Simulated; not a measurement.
# CH6AlNOS: single points with varied inputs, part 2 of 2

Gaussian basis; the settings change from run to run. Earlier steps stand in the parts before.

## Step 7: RPBE/cc-pVDZ

Set apart from the defaults: high accuracy.

in.yaml

```yaml
crystal:
  periodic: [false, false, false]
  atoms:
    - {symbol: C, position_ang: [-0.403145, -0.457253, 1.818785]}
    - {symbol: N, position_ang: [0.582786, -0.198300, 0.792183]}
    - {symbol: Al, position_ang: [0.306354, 0.217620, -0.892618]}
    - {symbol: O, position_ang: [1.653702, 0.469434, -1.884976]}
    - {symbol: S, position_ang: [-1.763336, 0.381053, -1.585907]}
    - {symbol: H, position_ang: [-0.333787, 0.251252, 2.652724]}
    - {symbol: H, position_ang: [-1.410855, -0.364184, 1.405588]}
    - {symbol: H, position_ang: [-0.320079, -1.469753, 2.231191]}
    - {symbol: H, position_ang: [1.527693, -0.278304, 1.135162]}
    - {symbol: H, position_ang: [1.625826, 0.700586, -2.809874]}
    - {symbol: H, position_ang: [-1.399759, 0.690749, -2.841656]}
basis:
  gaussian: {orbitals: cc-pVDZ}
hamiltonian: {xc: {name: RPBE}}
accuracy: high
output: {forces: true}
```

Launch:

```
$ dft run in.yaml --threads 4 --pin off --events-out ev --progress --plain --max-ram 10444MiB
```

Standard output, shortened:

```text
Functional definition: RPBE
  name "RPBE"
  cite "Hammer, Hansen & Nørskov, Phys. Rev. B 59, 7413 (1999) doi:10.1103/PhysRevB.59.7413"
  cite "Perdew, Burke & Ernzerhof, Phys. Rev. Lett. 77, 3865 (1996) doi:10.1103/PhysRevLett.77.3865"
[...]
2550 factors; integrals over basis functions are off by at most 4.1e-9 eV
[...]
mean field -22105.73600619 eV, -812.3708144213 hartree, gradient 3.0e-8 eV, S^2 0.000000; 0 other end points of the search recorded, 0 dependent functions left out
[...]
reference -22105.73601040 eV, -812.3708145761 hartree; 28, 28 occupied and 80, 80 virtual orbitals, 2550 factors
Total energy: -22105.73601040 eV, -812.3708145761 hartree
Atom 0 at    -0.403145    -0.457253     1.818785 Å, force     0.044258     0.004941    -0.020618 eV/Å
Atom 1 at     0.582786    -0.198300     0.792183 Å, force    -0.030591    -0.083478     0.332266 eV/Å
Atom 2 at     0.306354     0.217620    -0.892618 Å, force    -0.821500     0.006621    -0.037761 eV/Å
Atom 3 at     1.653702     0.469434    -1.884976 Å, force     1.330155     0.024534    -0.083849 eV/Å
Atom 4 at    -1.763336     0.381053    -1.585907 Å, force    -0.817054    -0.085556     0.336208 eV/Å
Atom 5 at    -0.333787     0.251252     2.652724 Å, force     0.013563     0.368270     0.501738 eV/Å
Atom 6 at    -1.410855    -0.364184     1.405588 Å, force    -0.523664     0.041301    -0.183830 eV/Å
Atom 7 at    -0.320079    -1.469753     2.231191 Å, force     0.020353    -0.558729     0.274886 eV/Å
Atom 8 at     1.527693    -0.278304     1.135162 Å, force     0.668965    -0.058818     0.254554 eV/Å
Atom 9 at     1.625826     0.700586    -2.809874 Å, force    -0.029170     0.199715    -0.800114 eV/Å
Atom 10 at    -1.399759     0.690749    -2.841656 Å, force     0.144686     0.141198    -0.573480 eV/Å
Dipole moment:     0.172103     0.023059    -0.089746 e Å
```

Run time: 19 s. Hardware: 4 threads, shared host.

Largest force 1.333 eV/Å, dipole 0.94 D.

## Step 8: CAM-B3LYP/cc-pVTZ-DK

Options: charge +1, multiplicity 2, restricted open-shell orbitals, D3(BJ) with three-body dispersion, high accuracy.

in.yaml: that of step 7 with these lines changed.

```diff
@@ -15,4 +15,6 @@
 basis:
-  gaussian: {orbitals: cc-pVDZ}
-hamiltonian: {xc: {name: RPBE}}
+  gaussian: {orbitals: cc-pVTZ-DK}
+total_charge: 1
+magnetization: {spin_polarized: false, initial_magnetization: 1}
+hamiltonian: {xc: {name: CAM-B3LYP}, dispersion: d3bjatm}
 accuracy: high
```

Launched as before.

Standard output, shortened:

```text
Functional definition: CAM-B3LYP
  name "CAM-B3LYP"
  cite "Yanai, Tew & Handy, Chem. Phys. Lett. 393, 51 (2004) doi:10.1016/j.cplett.2004.06.011"
  cite "Iikura, Tsuneda, Yanai & Hirao, J. Chem. Phys. 115, 3540 (2001) doi:10.1063/1.1383587"
  cite "Becke, Phys. Rev. A 38, 3098 (1988) doi:10.1103/PhysRevA.38.3098"
  cite "Lee, Yang & Parr, Phys. Rev. B 37, 785 (1988) doi:10.1103/PhysRevB.37.785"
  cite "Vosko, Wilk & Nusair, Can. J. Phys. 58, 1200 (1980) doi:10.1139/p80-159"
[...]
  # Exact exchange under (alpha + beta erf(omega r))/r, Becke's under what is left of 1/r.
[...]
4334 factors; integrals over basis functions are off by at most 1.7e-8 eV
629 factors; integrals over basis functions are off by at most 2.5e-9 eV
[...]
mean field -22144.26835240 eV, -813.7868520265 hartree, gradient 5.5e-8 eV, S^2 0.750000; 4 other end points of the search recorded, 0 dependent functions left out
[...]
Atom 1 at     0.582786    -0.198300     0.792183 Å, force    -0.338665    -0.745594     3.015212 eV/Å
Atom 2 at     0.306354     0.217620    -0.892618 Å, force    -0.593123     0.985317    -3.986740 eV/Å
Atom 3 at     1.653702     0.469434    -1.884976 Å, force    -0.467698    -0.270428     1.082006 eV/Å
Atom 4 at    -1.763336     0.381053    -1.585907 Å, force     0.343664    -0.143896     0.582893 eV/Å
Atom 5 at    -0.333787     0.251252     2.652724 Å, force     0.420688    -0.034704     0.007665 eV/Å
Atom 6 at    -1.410855    -0.364184     1.405588 Å, force     0.211929     0.010342    -0.023609 eV/Å
Atom 7 at    -0.320079    -1.469753     2.231191 Å, force     0.419994     0.035149     0.026199 eV/Å
Atom 8 at     1.527693    -0.278304     1.135162 Å, force     0.556691    -0.061544     0.261574 eV/Å
Atom 9 at     1.625826     0.700586    -2.809874 Å, force     0.121976     0.052805    -0.210972 eV/Å
Atom 10 at    -1.399759     0.690749    -2.841656 Å, force     0.067367     0.004458    -0.015071 eV/Å
Dipole moment:     0.300155    -0.217210     0.883417 e Å
```

Run time: 2.3 min. Hardware: 4 threads, shared host; peak memory 2.2 GiB.

Largest force 4.149 eV/Å.

## Step 9: r2SCAN0/6-31++G**

in.yaml: that of step 8 with these lines changed.

```diff
@@ -15,7 +15,4 @@
 basis:
-  gaussian: {orbitals: cc-pVTZ-DK}
-total_charge: 1
-magnetization: {spin_polarized: false, initial_magnetization: 1}
-hamiltonian: {xc: {name: CAM-B3LYP}, dispersion: d3bjatm}
-accuracy: high
+  gaussian: {orbitals: "6-31++G**"}
+hamiltonian: {xc: {name: r2SCAN0}}
 output: {forces: true}
```

The command is unchanged.

Standard output, shortened:

```text
Functional definition: r2SCAN0
  name "r2SCAN0"
  cite "Bursch, Neugebauer, Ehlert & Grimme, J. Chem. Phys. 156, 134105 (2022) doi:10.1063/5.0086040"
  cite "Furness, Kaplan, Ning, Perdew & Sun, J. Phys. Chem. Lett. 11, 8208 (2020) doi:10.1021/acs.jpclett.0c02405"
  cite "Furness, Kaplan, Ning, Perdew & Sun, J. Phys. Chem. Lett. 11, 9248 (2020) doi:10.1021/acs.jpclett.0c03077"
  parent r2scan
[...]
1226 factors; integrals over basis functions are off by at most 1.2e-3 eV
[...]
mean field -22102.45093510 eV, -812.2500902858 hartree, gradient 3.8e-5 eV, S^2 0.000000; 0 other end points of the search recorded, 0 dependent functions left out
[...]
reference -22102.45096622 eV, -812.2500914291 hartree; 28, 28 occupied and 111, 111 virtual orbitals, 1226 factors
Total energy: -22102.45096622 eV, -812.2500914291 hartree
[...]
Atom 1 at     0.582786    -0.198300     0.792183 Å, force     0.102971    -0.034335     0.138452 eV/Å
Atom 2 at     0.306354     0.217620    -0.892618 Å, force    -0.228874    -0.034397     0.140306 eV/Å
Atom 3 at     1.653702     0.469434    -1.884976 Å, force     0.117054     0.089167    -0.357157 eV/Å
Atom 4 at    -1.763336     0.381053    -1.585907 Å, force     0.089238     0.029915    -0.121953 eV/Å
Atom 5 at    -0.333787     0.251252     2.652724 Å, force     0.006497    -0.044245    -0.078746 eV/Å
Atom 6 at    -1.410855    -0.364184     1.405588 Å, force     0.079808    -0.004778     0.023900 eV/Å
Atom 7 at    -0.320079    -1.469753     2.231191 Å, force     0.004784     0.074993    -0.049076 eV/Å
Atom 8 at     1.527693    -0.278304     1.135162 Å, force    -0.040678     0.004974    -0.018385 eV/Å
Atom 9 at     1.625826     0.700586    -2.809874 Å, force     0.093142    -0.024990     0.100225 eV/Å
Atom 10 at    -1.399759     0.690749    -2.841656 Å, force    -0.082503    -0.017248     0.068688 eV/Å
Dipole moment:     0.163116     0.031827    -0.125246 e Å
```

Wall time 14 s (4 threads, shared host).

Largest force 0.386 eV/Å, dipole 1.00 D.

## Step 10: PBE0-DH/6-31G

Set apart from the defaults: the search for lower states set to full.

in.yaml: that of step 9 with these lines changed.

```diff
@@ -15,4 +15,5 @@
 basis:
-  gaussian: {orbitals: "6-31++G**"}
-hamiltonian: {xc: {name: r2SCAN0}}
+  gaussian: {orbitals: 6-31G}
+hamiltonian: {xc: {name: PBE0-DH}}
+scf: {lower_state_search: full}
 output: {forces: true}
```

Launched as before.

Standard output, shortened:

```text
Functional definition: PBE0-DH
  name "PBE0-DH"
  cite "Brémond & Adamo, J. Chem. Phys. 135, 024106 (2011) doi:10.1063/1.3604569"
  cite "Perdew, Burke & Ernzerhof, Phys. Rev. Lett. 77, 3865 (1996) doi:10.1103/PhysRevLett.77.3865"
[...]
805 factors; integrals over basis functions are off by at most 2.9e-4 eV
[...]
mean field -22086.76922798 eV, -811.6737981782 hartree, gradient 3.7e-6 eV, S^2 0.000000; 0 other end points of the search recorded, 0 dependent functions left out
13 core orbitals not correlated: weight in the atoms' cores, before any rotation towards them, 1.000 or more for the frozen orbitals, at most 0.000 for the correlated occupied ones
reference -22086.76924870 eV, -811.6737989398 hartree; 15, 15 occupied and 37, 37 virtual orbitals, 805 factors
second order -14.10088515 eV of doubles, -0.00000000 eV of singles
[...]
Atom 1 at     0.582786    -0.198300     0.792183 Å, force     0.293616    -0.079198     0.325940 eV/Å
Atom 2 at     0.306354     0.217620    -0.892618 Å, force     0.083975    -0.290974     1.177205 eV/Å
Atom 3 at     1.653702     0.469434    -1.884976 Å, force     0.215862     0.182210    -0.729267 eV/Å
Atom 4 at    -1.763336     0.381053    -1.585907 Å, force    -0.807580    -0.056051     0.216624 eV/Å
Atom 5 at    -0.333787     0.251252     2.652724 Å, force     0.024684    -0.030326    -0.059522 eV/Å
Atom 6 at    -1.410855    -0.364184     1.405588 Å, force     0.028393    -0.006576     0.029914 eV/Å
Atom 7 at    -0.320079    -1.469753     2.231191 Å, force     0.023533     0.053965    -0.038259 eV/Å
Atom 8 at     1.527693    -0.278304     1.135162 Å, force     0.044650     0.021214    -0.083653 eV/Å
Atom 9 at     1.625826     0.700586    -2.809874 Å, force     0.571255     0.086532    -0.339566 eV/Å
Atom 10 at    -1.399759     0.690749    -2.841656 Å, force    -0.097712     0.183365    -0.748751 eV/Å
Dipole moment:     0.206801     0.038681    -0.152233 e Å
```

Wall time 11 s (4 threads, shared host).

Largest force 1.216 eV/Å, dipole 1.25 D.

## Step 11: All runs side by side

| level | charge | multiplicity | geometry | functions | energy (eV) | time |
| --- | --- | --- | --- | --- | --- | --- |
| r2SCAN/6-31G | 0 | 1 | relaxed | 65 | -22099.863 | 6 s |
| B3LYP5/cc-pVTZ | 1 | 2 | relaxed | 242 | -22097.217 | 58 s |
| SVWN5/def2-TZVPP | 0 | 1 | shaken, point charge | 261 | -22007.444 | 7.5 s |
| RPA/cc-pVTZ-DK | 1 | 2 | relaxed | 242 | -22114.404 | 23 s |
| revPBE0/def2-TZVP | 1 | 2 | scaled | 203 | -22086.777 | 51 s |
| RPBE/cc-pVDZ | 0 | 1 | relaxed | 108 | -22105.736 | 19 s |
| CAM-B3LYP/cc-pVTZ-DK | 1 | 2 | relaxed | 242 | -22144.464 | 2.3 min |
| r2SCAN0/6-31++G** | 0 | 1 | relaxed | 139 | -22102.451 | 14 s |
| PBE0-DH/6-31G | 0 | 1 | relaxed | 65 | -22088.532 | 11 s |

## Step 12: What came out

This closing draws on all 2 parts.

| quantity | value |
| --- | --- |
| runs | 9 |
| quickest | r2SCAN/6-31G, 6 s |
| slowest | CAM-B3LYP/cc-pVTZ-DK, 2.3 min |
| spread of total energies, same state and geometry | 17.2 eV |
| dipole, same state and geometry | 0.94 to 1.25 D |

Run time spans a factor of 23, from r2SCAN/6-31G to CAM-B3LYP/cc-pVTZ-DK. The jobs differ in tasks and options as well as level. The totals spread over 17 eV; they can't be compared across methods or bases. At the PBE0-D4/def2-TZVP geometry and in the same state, runs without warnings or point charges leave forces up to 1.33 eV/Å (RPBE/cc-pVDZ). At that geometry and state the dipole changes by 33 % between the lowest and highest value.
